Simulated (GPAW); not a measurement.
Mn2Ge, 3 atoms in the cell. The structure is cubic, space group F-43m (No. 216). The conventional cell has a = 5.462 Å, b = 5.462 Å, c = 5.462 Å, α = 90.00°, β = 90.00°, γ = 90.00°. Ge (site symmetry -43m) is surrounded by 4 Mn at 2.37 Å. Around Mn (site symmetry -43m) lie 4 Mn at 2.37 Å. Mn (site symmetry -43m) is surrounded by 4 Ge at 2.37 Å and 4 Mn at 2.37 Å. The cell comes from a database or a generator and needn't be the stable form of this composition.

* Program: GPAW 26.7.0
* Task: band structure
* Functional: PBEsol
* Potentials or basis: PAW data sets generated in the run's folder for this functional
* Cutoff: 600 eV
* Basis: pw
* k mesh: 8 × 8 × 8
* Occupations: fermi-dirac, width 0.05 eV
* Spin: collinear spin, ferromagnetic start
* Starting moments: [0.0, 4.0, 4.0] μB
* Maxiter: 150
* Band path: GXWKGLUWLK,UX
* Band points: 60

Potentials or basis: PAW data sets generated in the run's folder for this functional, pw.

Run with:

```sh
$ gpaw-setup -f PBEsol Ge Mn
$ OMP_NUM_THREADS=1 python run.py
```

Hardware: 1 thread of Arm Neoverse V2, with other jobs on the host.

Problem. How long does it take, and how much memory?

Solution. Wall time 3.4 min on 1 thread of Arm Neoverse V2 (shared host), peak memory 0.38 GiB. Counts: scf iterations 31, plane waves 1380, bands 32, k points 29.
